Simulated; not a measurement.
# Sc2WS6: what a guessed cell relaxes into, part 3 of 3

Aim: relax a trial structure of Sc2WS6 and see where it ends.

DFT PBE, scalar-relativistic, plane waves, PAW.

**4. Full relaxation**

The end of the coarse run is made exact in the group found at a tolerance of 0.06 Å and reduced to its primitive cell.

input.yaml reads:

```yaml
crystal:
  lattice:
    - [0.0, 4.447861845, 4.447861845]
    - [4.447861845, 0.0, 4.447861845]
    - [4.447861845, 4.447861845, 0.0]
  atoms:
    - { symbol: Sc, position: [0.75, 0.75, 0.75] }
    - { symbol: Sc, position: [0.25, 0.25, 0.25] }
    - { symbol: W, position: [0.0, 0.0, 0.0] }
    - { symbol: S, position: [0.7373635181, 0.2626364819, 0.2626364819] }
    - { symbol: S, position: [0.2626364819, 0.7373635181, 0.2626364819] }
    - { symbol: S, position: [0.2626364819, 0.7373635181, 0.7373635181] }
    - { symbol: S, position: [0.7373635181, 0.7373635181, 0.2626364819] }
    - { symbol: S, position: [0.2626364819, 0.2626364819, 0.7373635181] }
    - { symbol: S, position: [0.7373635181, 0.2626364819, 0.7373635181] }
basis:
  ecutwfc: 420
kpoints:
  mp_grid: { grid: [8, 8, 8] }
hamiltonian:
  xc: pbe
scf:
  occupations: { method: gaussian, width: 0.1 }
output:
  forces: true
  stress: true
  eigenvalues: true
relax:
  adjacent_minimum: "off"
  f_tol: 0.01
  max_steps: 80
  cell: { stress_tol: 0.05 }
```

Command:

```console
$ dft run input.yaml --threads 1 --pin off --max-ram 2048MiB --backend cpu --events-out ev --progress --plain --runs-dir out
```

Output:

```text
Warning: RAYON_NUM_THREADS=1 ignored (pool sized by the plan → 1); use --threads N
Engine: dft, x86_64-unknown-linux-gnu
Pseudopotentials: kind: paw
Pseudopotential: Sc, paw, valence charge 11, recommended cutoff 420 eV (normal), Sc.paw
Pseudopotential: W, paw, valence charge 14, recommended cutoff 420 eV (normal), W.paw
Pseudopotential: S, paw, valence charge 6, recommended cutoff 420 eV (normal), S.paw
Functional definition: PBE
  parameter kappa = 0.804
  parameter beta = 0.06672455060314922
  exchange = pbe_x(kappa = kappa, mu = beta*pi^2/3)
  correlation = pbe_c(beta = beta)
Crystal: 9 atoms, lattice volume = 175.988 Å³
Basis set: ecut = 420 eV, 3479 PW (Γ), exchange–correlation on 90×90×90 points (8 copies of the dense FFT grid, shifted against one another)
Bands: 45, of which v1, the nominal top of the filled ones, is band 36 counted from 1 (35 counted from 0)
Symmetry: 48 space group operations
Space group: Fm-3m (ITA 225), of the structure as read, at distance tolerance 5.6e-5 Å
k-points: 29 of 512
Non-local potential: Sc, projectors of the file, l = 0: 3, l = 1: 2, l = 2: 3, l = 3: 1
Non-local potential: W, projectors of the file, l = 0: 3, l = 1: 2, l = 2: 2, l = 3: 1
Non-local potential: S, projectors of the file, l = 0: 2, l = 1: 2, l = 2: 2
PAW form: soft (Blöchl's): semilocal exchange-correlation on the pseudo side does not see the compensation charge
PAW one-centre angular grid: Sc, 590 points (default); XC on 64 Gauss nodes
PAW one-centre angular grid: W, 590 points (default); XC on 64 Gauss nodes
PAW one-centre angular grid: S, 110 points (default); XC on 64 Gauss nodes
Initial density: superposition of atomic densities (neutral atoms: chi_scale 0, normalization atom), corrected by the library's trained network
Initial wavefunctions: pseudopotential atomic-orbital guess
Functional: x = pbe(κ = 0.804, μ = 0.2195149727645171), c = pbe(β = 0.06672455060314922)
SCF iter   1: F=—  HF=-20072.869969 eV  |F-HF|=—  |Δ(HF+E_count)|=         —  Δρ=5.20e-3  dr2=9.09e-2  ethr=1.77e-3  ⟨swp⟩=5.5  Hψ=4861  notcnv=0
preconditioner: auto → Kerker (q_TF=auto, 2.351 Å⁻¹)  [metal: Δε(μ)=0.003 eV  Ē_g=6.489 eV  σ=0.100 eV  W_gap=0.02  n_scr=50 (ndim 8)  ℏωp=19.4 eV  f_vac=0.000  D(μ)=5.04/eV (n_scr^D=26)]
SCF iter   2: F=—  HF=-20072.859131 eV  |F-HF|=—  |Δ(HF+E_count)|=   1.08e-2  Δρ=2.32e-3  dr2=1.85e-2  ethr=1.26e-4  ⟨swp⟩=1.0  Hψ=1537  notcnv=0
SCF iter   3: F=—  HF=-20072.857504 eV  |F-HF|=—  |Δ(HF+E_count)|=   1.63e-3  Δρ=3.29e-4  dr2=1.74e-4  ethr=2.57e-5  ⟨swp⟩=2.0  Hψ=1483  notcnv=0
SCF iter   4: F=—  HF=-20072.857510 eV  |F-HF|=—  |Δ(HF+E_count)|=   6.14e-6  Δρ=1.04e-4  dr2=4.60e-5  ethr=2.41e-7  ⟨swp⟩=2.1  Hψ=2241  notcnv=0
SCF iter   5: F=—  HF=-20072.857627 eV  |F-HF|=—  |Δ(HF+E_count)|=   1.17e-4  Δρ=3.19e-5  dr2=3.52e-6  ethr=6.39e-8  ⟨swp⟩=2.0  Hψ=1409  notcnv=0
SCF iter   6: F=—  HF=-20072.857627 eV  |F-HF|=—  |Δ(HF+E_count)|=   3.45e-7  Δρ=7.97e-6  dr2=1.33e-7  ethr=4.89e-9  ⟨swp⟩=2.1  Hψ=1826  notcnv=0
SCF iter   7: F=-20072.857627 eV  HF=-20072.857627 eV  |F-HF|=8.11e-9  |Δ(HF+E_count)|=   9.54e-8  Δρ=2.23e-6  dr2=1.33e-8  ethr=1.39e-10  ⟨swp⟩=8.6  Hψ=4827  notcnv=0
SCF 1 converged in 7 iterations: F = -20072.857627 eV  dr2 = 1.33e-8
relax step   1: F+E_penalty+E_count = -20072.85762702 eV  Δ(F+E_penalty+E_count) = +0.000e0 eV  max|allowed force component| = 1.541e-2 eV/Å  Δτ_max = 0.0000 Å  P = -0.162 GPa  Ω = 175.988 Å³  (7 SCF iters, dr2 threshold 1.00e-7 eV, accepted)
Crystal: 9 atoms, lattice volume = 175.116 Å³
Initial density: handed on by an earlier stage of this run
Initial wavefunctions: those handed on with the density
iter 1 solved again at ethr=2.84e-6 eV; its pass at ethr=3.10e-3 eV (dr2=2.04e-3 eV) is discarded
SCF iter   1: F=—  HF=-20072.857972 eV  |F-HF|=—  |Δ(HF+E_count)|=         —  Δρ=6.48e-4  dr2=1.92e-3  ethr=2.84e-6  ⟨swp⟩=2.2  Hψ=5913  notcnv=0
preconditioner: auto → Kerker (q_TF=auto, 2.353 Å⁻¹)  [metal: Δε(μ)=0.008 eV  Ē_g=6.442 eV  σ=0.100 eV  W_gap=0.05  n_scr=50 (ndim 8)  ℏωp=19.4 eV  f_vac=0.000  D(μ)=5.85/eV (n_scr^D=58)]
SCF iter   2: F=—  HF=-20072.857796 eV  |F-HF|=—  |Δ(HF+E_count)|=   1.75e-4  Δρ=2.85e-4  dr2=4.23e-4  ethr=2.67e-6  ⟨swp⟩=1.4  Hψ=1333  notcnv=0
SCF iter   3: F=—  HF=-20072.857743 eV  |F-HF|=—  |Δ(HF+E_count)|=   5.30e-5  Δρ=5.89e-5  dr2=1.94e-5  ethr=5.87e-7  ⟨swp⟩=1.9  Hψ=1403  notcnv=0
SCF iter   4: F=—  HF=-20072.857852 eV  |F-HF|=—  |Δ(HF+E_count)|=   1.09e-4  Δρ=2.18e-5  dr2=1.34e-6  ethr=2.69e-8  ⟨swp⟩=2.0  Hψ=1776  notcnv=0
iter 5 did not close the SCF: its close was put off for the readings that it lacked (scf_convergence_deferred on its scf_iter line)
SCF iter   5: F=-20072.857852 eV  HF=-20072.857852 eV  |F-HF|=3.40e-9  |Δ(HF+E_count)|=   5.93e-8  Δρ=4.49e-6  dr2=3.93e-8  ethr=1.86e-9  ⟨swp⟩=2.0  Hψ=1932  notcnv=0
SCF iter   6: F=-20072.857852 eV  HF=-20072.857852 eV  |F-HF|=1.38e-9  |Δ(HF+E_count)|=   1.87e-8  Δρ=1.13e-6  dr2=3.00e-9  ethr=5.46e-11  ⟨swp⟩=2.7  Hψ=4459  notcnv=0
SCF 2 converged in 6 iterations: F = -20072.857852 eV  dr2 = 3.00e-9
relax step   2: F+E_penalty+E_count = -20072.85785237 eV  Δ(F+E_penalty+E_count) = -2.253e-4 eV  max|allowed force component| = 2.651e-2 eV/Å  Δτ_max = 0.0040 Å  P = +0.066 GPa  Ω = 175.116 Å³  energy of the carried Pulay correction = +9.266e-5 eV  (6 SCF iters, dr2 threshold 6.59e-8 eV, accepted)
Crystal: 9 atoms, lattice volume = 175.452 Å³
iter 1 solved again at ethr=5.11e-7 eV; its pass at ethr=3.10e-3 eV (dr2=3.68e-4 eV) is discarded
SCF iter   1: F=—  HF=-20072.857974 eV  |F-HF|=—  |Δ(HF+E_count)|=         —  Δρ=2.79e-4  dr2=3.47e-4  ethr=5.11e-7  ⟨swp⟩=2.3  Hψ=5852  notcnv=0
preconditioner: auto → Kerker (q_TF=auto, 2.352 Å⁻¹)  [metal: Δε(μ)=0.004 eV  Ē_g=6.441 eV  σ=0.100 eV  W_gap=0.02  n_scr=50 (ndim 8)  ℏωp=19.4 eV  f_vac=0.000  D(μ)=5.71/eV (n_scr^D=50)]
SCF iter   2: F=—  HF=-20072.857953 eV  |F-HF|=—  |Δ(HF+E_count)|=   2.06e-5  Δρ=1.25e-4  dr2=7.72e-5  ethr=4.83e-7  ⟨swp⟩=1.5  Hψ=1337  notcnv=0
SCF iter   3: F=—  HF=-20072.857947 eV  |F-HF|=—  |Δ(HF+E_count)|=   6.04e-6  Δρ=2.58e-5  dr2=3.51e-6  ethr=1.07e-7  ⟨swp⟩=1.9  Hψ=1407  notcnv=0
SCF iter   4: F=—  HF=-20072.858046 eV  |F-HF|=—  |Δ(HF+E_count)|=   9.89e-5  Δρ=9.20e-6  dr2=2.58e-7  ethr=4.88e-9  ⟨swp⟩=2.2  Hψ=1837  notcnv=0
iter 5 did not close the SCF: its close was put off for the readings that it lacked (scf_convergence_deferred on its scf_iter line)
SCF iter   5: F=-20072.858046 eV  HF=-20072.858046 eV  |F-HF|=9.09e-11  |Δ(HF+E_count)|=   1.41e-8  Δρ=2.04e-6  dr2=7.64e-9  ethr=3.58e-10  ⟨swp⟩=2.0  Hψ=1981  notcnv=0
SCF iter   6: F=-20072.858046 eV  HF=-20072.858046 eV  |F-HF|=3.49e-10  |Δ(HF+E_count)|=   3.18e-9  Δρ=4.93e-7  dr2=5.31e-10  ethr=1.06e-11  ⟨swp⟩=2.1  Hψ=4007  notcnv=0
SCF 3 converged in 6 iterations: F = -20072.858046 eV  dr2 = 5.31e-10
relax step   3: F+E_penalty+E_count = -20072.85804593 eV  Δ(F+E_penalty+E_count) = -1.936e-4 eV  max|allowed force component| = 2.095e-3 eV/Å  Δτ_max = 0.0021 Å  P = +0.008 GPa  Ω = 175.452 Å³  energy of the carried Pulay correction = +5.693e-5 eV  (6 SCF iters, dr2 threshold 4.39e-8 eV, accepted)
Initial wavefunctions: pseudopotential atomic-orbital guess (no wavefunctions were taken with the density)
iter 1 solved again at ethr=9.28e-8 eV; its pass at ethr=3.10e-3 eV (dr2=6.68e-5 eV) is discarded
SCF iter   1: F=—  HF=-20072.857870 eV  |F-HF|=—  |Δ(HF+E_count)|=         —  Δρ=4.49e-6  dr2=5.85e-9  ethr=9.28e-8  ⟨swp⟩=3.5  Hψ=8445  notcnv=0
eigensolver tolerance schedule: the retry pair's looser diagonalisation over-reported the residual by 11419.07 of it (diagonalisation noise at 0.52 of the residual, at the tolerance the schedule requests for it); recorded, not acted on — ethr = c·dr2/N_el stays at c = 1.0e-1
preconditioner: auto → Kerker (q_TF=auto, 2.352 Å⁻¹)  [metal: Δε(μ)=0.004 eV  Ē_g=6.436 eV  σ=0.100 eV  W_gap=0.02  n_scr=50 (ndim 8)  ℏωp=19.4 eV  f_vac=0.000  D(μ)=5.75/eV (n_scr^D=50)]
SCF iter   2: F=—  HF=-20072.857979 eV  |F-HF|=—  |Δ(HF+E_count)|=   1.09e-4  Δρ=2.28e-6  dr2=1.41e-9  ethr=8.13e-12  ⟨swp⟩=3.3  Hψ=3089  notcnv=0
SCF iter   3: F=—  HF=-20072.857979 eV  |F-HF|=—  |Δ(HF+E_count)|=   1.27e-9  Δρ=3.77e-7  dr2=1.19e-10  ethr=1.96e-12  ⟨swp⟩=2.0  Hψ=2094  notcnv=0
iter 4 did not close the SCF: its close was put off for the readings that it lacked (scf_convergence_deferred on its scf_iter line)
SCF iter   4: F=-20072.857979 eV  HF=-20072.857979 eV  |F-HF|=1.46e-11  |Δ(HF+E_count)|=  5.82e-11  Δρ=1.05e-7  dr2=2.54e-11  ethr=1.00e-12  ⟨swp⟩=1.0  Hψ=1305  notcnv=0
iter 5 did not close the SCF: its close was put off for the readings that it lacked (scf_convergence_deferred on its scf_iter line)
SCF iter   5: F=-20072.857979 eV  HF=-20072.857979 eV  |F-HF|=0.00e0  |Δ(HF+E_count)|=  1.09e-11  Δρ=3.35e-8  dr2=3.73e-12  ethr=1.00e-12  ⟨swp⟩=1.0  Hψ=1305  notcnv=0
iter 6 did not close the SCF: its close was put off for the readings that it lacked (scf_convergence_deferred on its scf_iter line)
SCF iter   6: F=-20072.857979 eV  HF=-20072.857979 eV  |F-HF|=3.64e-12  |Δ(HF+E_count)|=  3.64e-12  Δρ=7.90e-9  dr2=2.57e-13  ethr=1.00e-12  ⟨swp⟩=1.0  Hψ=1305  notcnv=0
iter 7 did not close the SCF: its close was put off for the readings that it lacked (scf_convergence_deferred on its scf_iter line)
SCF iter   7: F=-20072.857979 eV  HF=-20072.857979 eV  |F-HF|=7.28e-12  |Δ(HF+E_count)|=    0.00e0  Δρ=2.11e-9  dr2=2.17e-14  ethr=1.00e-12  ⟨swp⟩=1.0  Hψ=1305  notcnv=0
SCF iter   8: F=-20072.857979 eV  HF=-20072.857979 eV  |F-HF|=3.64e-12  |Δ(HF+E_count)|=    0.00e0  Δρ=9.47e-10  dr2=1.09e-15  ethr=1.00e-12  ⟨swp⟩=1.0  Hψ=2726  notcnv=0
SCF 4 converged in 8 iterations: F = -20072.857979 eV  dr2 = 1.09e-15
relax step   4: F+E_penalty+E_count = -20072.85797881 eV  Δ(F+E_penalty+E_count) = +6.711e-5 eV  max|allowed force component| = 2.105e-3 eV/Å  Δτ_max = 0.0000 Å  P = +0.008 GPa  Ω = 175.452 Å³  stress off target by 8.29e-3 GPa  SCF on the basis re-selected at this cell (its energy is not comparable with the rows above)  (8 SCF iters)
basis re-selected at this cell: Δ(F+E_penalty+E_count) = +6.711e-5 eV, ΔP = +0.000 GPa vs the last step (what re-selecting the basis moved, of the pressure what is left beyond the Pulay correction that the steps carried, after the strain that the cell walked since its last selection, with what the two solves' SCF thresholds leave and, on support functions, any second-order correction that the steps lacked; it is no measure of the basis error at this ecutwfc). This SCF's stress stands 8.29e-3 GPa from its target on what of the cell is left free (relax.cell.stress_tol is 5.00e-2 GPa) and its largest allowed force component is 2.11e-3 eV/Å (relax.f_tol is 1.00e-2 eV/Å): within both
SCF converged after 8 iterations
Free energy (F): -20072.857979 eV
Harris-Foulkes:  -20072.857979 eV  (|F-HF|=3.64e-12)
Internal energy: -20072.829238 eV  (E = F + TS)
E sigma→0 (E₀):  -20072.843608 eV
Entropy (-TS):   -0.028741 eV (-3.193 meV/atom)
Fermi energy:    9.416419 eV
--- Per-component energies (eV) ---
  E_band       = -535.973532
  E_kinetic    = 1606.626600
  E_local      = -3536.727462  (includes V_loc(G=0)·N_el)
  E_nonlocal   = 335.230826
  E_hartree    = 1231.684671
  E_xc         = -1057.368702
  E_vxc        = -1020.456329  (∫ρ·V_xc dr)
  E_paw        = -14073.065344  (= ΣΔE_a)
  E_vpaw       = -384.016480  (= ΣTr[D̂ρ^β])
  E_aug_tail   = -0.000028  (compensation charges beyond the density's cutoff)
  E_ewald      = -4579.209799
  E_smearing   = -0.028741  (= −TS)
  E_closure    = 0.000000  (closes the sum)
  Σ components = -20072.857979   (vs F -20072.857979, Δ=0.00e0)
--- Forces (eV/Å), atoms counted from 1 ---
  atom   1  Sc    -0.00000000     0.00000000    -0.00000000
  atom   2  Sc     0.00000000    -0.00000000     0.00000000
  atom   3  W      0.00000000    -0.00000000    -0.00000000
  atom   4  S      0.00210532    -0.00000000    -0.00000000
  atom   5  S      0.00000000     0.00210532     0.00000000
  atom   6  S     -0.00210532     0.00000000     0.00000000
  atom   7  S     -0.00000000    -0.00000000    -0.00210532
  atom   8  S      0.00000000     0.00000000     0.00210532
  atom   9  S     -0.00000000    -0.00210532    -0.00000000
  max |Σ_I F_I| component: 2.56e-17 eV/Å
--- Stress (GPa, compression-positive) ---
        0.008290      -0.000000      -0.000000
       -0.000000       0.008290      -0.000000
       -0.000000      -0.000000       0.008290
  P = ⅓ Tr σ = 0.0083 GPa (0.083 kbar)
--- Band table (eV; the first three rows and the last of 29) ---
  k-point 0: bands = ["-65.3812", "-41.9958", "-41.9952", "-29.6543", "-29.6543", "-29.6543", "-20.5401", "-20.5401", "-20.5401", "-20.5349", "-20.5349", "-20.5349", "-5.1426", "-2.9209", "-2.9209", "-2.9209", "-2.5954", "-2.5954", "2.6029", "3.7217", "3.7217", "3.7217", "4.6971", "4.6971", "4.6971", "6.2296", "6.2296", "7.9003", "7.9003", "7.9003", "8.9392", "8.9392", "8.9392", "9.4502", "9.4502", "9.4502", "9.6277", "9.6277", "9.8352", "9.8352", "9.8352", "10.2575", "10.2575", "10.2575", "10.2632"]
  k-point 1: bands = ["-65.3812", "-41.9958", "-41.9952", "-29.6543", "-29.6543", "-29.6543", "-20.5400", "-20.5399", "-20.5399", "-20.5351", "-20.5351", "-20.5351", "-5.0797", "-3.0471", "-2.9565", "-2.9565", "-2.5564", "-2.5564", "2.7674", "3.7513", "3.7945", "3.7945", "4.5841", "4.6694", "4.6694", "6.3199", "6.3199", "7.4201", "7.4201", "7.9549", "8.6061", "9.1636", "9.1636", "9.3862", "9.3862", "9.3984", "9.4640", "9.4640", "9.7329", "9.8981", "9.8981", "10.2531", "10.3083", "10.3083", "10.4218"]
  k-point 2: bands = ["-65.3812", "-41.9957", "-41.9952", "-29.6543", "-29.6543", "-29.6543", "-20.5395", "-20.5394", "-20.5394", "-20.5358", "-20.5357", "-20.5357", "-4.8954", "-3.3724", "-3.0220", "-3.0220", "-2.4831", "-2.4831", "3.1034", "3.9630", "3.9969", "3.9969", "4.3237", "4.6324", "4.6324", "6.4214", "6.4214", "6.7760", "6.7760", "7.7267", "8.1152", "8.8294", "8.8294", "9.2948", "9.2948", "9.4625", "9.4930", "9.4930", "9.5244", "10.2074", "10.2074", "10.2416", "10.4178", "10.5406", "10.5406"]
  k-point 28: bands = ["-65.3812", "-41.9955", "-41.9955", "-29.6543", "-29.6543", "-29.6543", "-20.5417", "-20.5416", "-20.5376", "-20.5376", "-20.5339", "-20.5339", "-4.1517", "-3.9897", "-3.1174", "-3.1174", "-2.8401", "-2.4219", "3.7893", "3.9855", "3.9855", "4.2850", "5.2834", "5.4209", "5.4209", "6.0509", "6.2541", "6.2688", "6.2988", "6.2988", "7.4233", "7.4936", "7.4936", "8.3437", "8.3556", "8.3556", "10.0240", "10.0240", "10.1812", "10.5240", "10.6022", "10.6977", "10.7147", "10.7147", "11.0131"]
--- Relaxed structure (3 steps of the walk, 3 accepted, 1 SCFs on fresh bases) ---
  F+E_penalty+E_count = -20072.85797881 eV   max|allowed force component| = 2.105e-3 eV/Å   (the final SCF, on the basis selected at the relaxed cell)
  cell:  # Å, volume = 175.4515 Å³
    - [-2.3566095652142108e-34, 4.443334920281514, 4.443334920281514]
    - [4.443334920281514, 5.09537203289559e-35, 4.443334920281514]
    - [4.443334920281514, 4.443334920281514, 1.2101508578127026e-34]
  atoms:
    - { symbol: Sc, position: [0.7500000000000001, 0.7500000000000001, 0.7500000000000001] }
    - { symbol: Sc, position: [0.25, 0.25, 0.25] }
    - { symbol: W, position: [5.416845767786868e-21, 2.7084228838934406e-20, -2.7084228838934382e-20] }
    - { symbol: S, position: [0.7371434283882154, 0.26285657161178455, 0.26285657161178455] }
    - { symbol: S, position: [0.26285657161178455, 0.7371434283882154, 0.26285657161178455] }
    - { symbol: S, position: [0.26285657161178444, 0.7371434283882156, 0.7371434283882157] }
    - { symbol: S, position: [0.7371434283882156, 0.7371434283882156, 0.26285657161178444] }
    - { symbol: S, position: [0.26285657161178455, 0.26285657161178455, 0.7371434283882154] }
    - { symbol: S, position: [0.7371434283882156, 0.26285657161178444, 0.7371434283882157] }
```

Wall time 26 s (1 thread of Intel Xeon 6975P-C (Granite Rapids), shared host); peak memory 0.62 GiB.

The steps of the relaxation:

| step | E - E(step 1) (eV/cell) | largest force component (eV/Å) | pressure (GPa) | volume (Å³) |
| --- | --- | --- | --- | --- |
| 1 | 0.0000 | 0.0154 | -0.16 | 175.99 |
| 2 | -0.0002 | 0.0265 | 0.07 | 175.12 |
| 3 | -0.0004 | 0.0021 | 0.01 | 175.45 |
| 4 | -0.0004 | 0.0021 | 0.01 | 175.45 |

Step 1 is the start. Step 4 repeats the geometry before it on a plane-wave basis chosen anew for that cell, so its energy need not be comparable with the rows above.

Lengths and angles in the start's conventional setting:

|  | before | after | change |
| --- | --- | --- | --- |
| a (Å) | 8.896 | 8.887 | -0.1 % |
| b (Å) | 8.896 | 8.887 | -0.1 % |
| c (Å) | 8.896 | 8.887 | -0.1 % |
| volume (Å³/atom) | 19.55 | 19.49 | -0.3 % |
| shortest distance (Å) | 2.336 | 2.336 | 0.0 % |
| space group (0.01 Å) | Fm-3m | Fm-3m | same |

Forces and stress were held to the start's 48 operations: a distortion of lower symmetry was not tested.

**5. Variant: mp_grid.grid [3, 3, 3], xc rpbe, hubbard.sites [{species: W, l: d, u_eff: 8.0}], hubbard.double_counting amf, ecutwfc left out**

input.yaml reads:

```yaml
crystal:
  lattice:
    - [0.0, 4.4433349203, 4.4433349203]
    - [4.4433349203, 0.0, 4.4433349203]
    - [4.4433349203, 4.4433349203, 0.0]
  atoms:
    - { symbol: Sc, position: [0.75, 0.75, 0.75] }
    - { symbol: Sc, position: [0.25, 0.25, 0.25] }
    - { symbol: W, position: [0.0, 0.0, 0.0] }
    - { symbol: S, position: [0.7371434284, 0.2628565716, 0.2628565716] }
    - { symbol: S, position: [0.2628565716, 0.7371434284, 0.2628565716] }
    - { symbol: S, position: [0.2628565716, 0.7371434284, 0.7371434284] }
    - { symbol: S, position: [0.7371434284, 0.7371434284, 0.2628565716] }
    - { symbol: S, position: [0.2628565716, 0.2628565716, 0.7371434284] }
    - { symbol: S, position: [0.7371434284, 0.2628565716, 0.7371434284] }
kpoints:
  mp_grid: { grid: [3, 3, 3] }
hamiltonian:
  xc: rpbe
  hubbard: { sites: [{ species: W, l: d, u_eff: 8.0 }], double_counting: amf }
scf:
  occupations: { method: gaussian, width: 0.1 }
output:
  forces: true
  eigenvalues: true
  stress: true
```

Command:

```console
$ dft run input.yaml --threads 1 --pin off --max-ram 2048MiB --backend cpu --events-out ev --progress --plain --runs-dir out
```

Output, cut to the lines that bear on the results:

```text
Warning: RAYON_NUM_THREADS=1 ignored (pool sized by the plan → 1); use --threads N
Sc: projections on atomic orbitals take those of the free atom [Ne] 3s2 3p6 3d1 4s2, of charge +0.00 (hamiltonian.pseudopotentials.projection_atoms); the dataset's partial waves leave at most 3.7e-7 of an orbital's norm unspanned inside its sphere
[...]
  atom   5  S      0.00000000    -0.07193040     0.00000000
  atom   6  S      0.07193040     0.00000000     0.00000000
  atom   7  S      0.00000000     0.00000000     0.07193040
  atom   8  S     -0.00000000     0.00000000    -0.07193040
[...]
--- Stress (GPa, compression-positive) ---
        3.321195      -0.000000       0.000000
       -0.000000       3.321195       0.000000
        0.000000      -0.000000       3.321195
  P = ⅓ Tr σ = 3.3212 GPa (33.212 kbar)
--- Band table (eV) ---
[...]
Occupation matrices written to <dir>
```

Run time: 3.1 s. Hardware: 1 thread of Intel Xeon 6975P-C (Granite Rapids), shared host; peak memory 0.51 GiB.

```csv
run,ending,energy change,pressure (GPa),gap (eV),force (eV/Å),cycles,time
step 4,converged,-,0.0,0.00,0.00,-,26 s
variant,converged,not comparable,3.3,0.00,0.07,12,3.1 s
```

A change of functional puts the total energy on another scale; the pressure goes from 0.0 to 3.3 GPa and the largest force goes from 0.00 to 0.07 eV/Å. The k-point mesh and Hubbard U changed too.

**6. Summary of results**

This closing draws on all 3 parts. Changes of volume or cell count from the first structure of part 1.

| quantity | value |
| --- | --- |
| symmetry at the end (tolerance 0.05 Å) | space group Fm-3m (No. 225) |
| conventional cell | a = 8.887 Å, b = 8.887 Å, c = 8.887 Å, α = 90.00°, β = 90.00°, γ = 90.00° |
| volume | 19.49 Å³/atom |
| energy over the elements | -0.45 eV/atom |
| gap on the mesh | none (metal) |

The space group Fm-3m (No. 225) is kept, and the volume per atom shrinks by 4.9 % from the first guess. It lies below the elements, which doesn't yet make it stable: competing phases were not computed in this session. No finished test with a distortion of lower symmetry is shown, so the end may be a saddle point. The runs treat W without spin-orbit coupling.
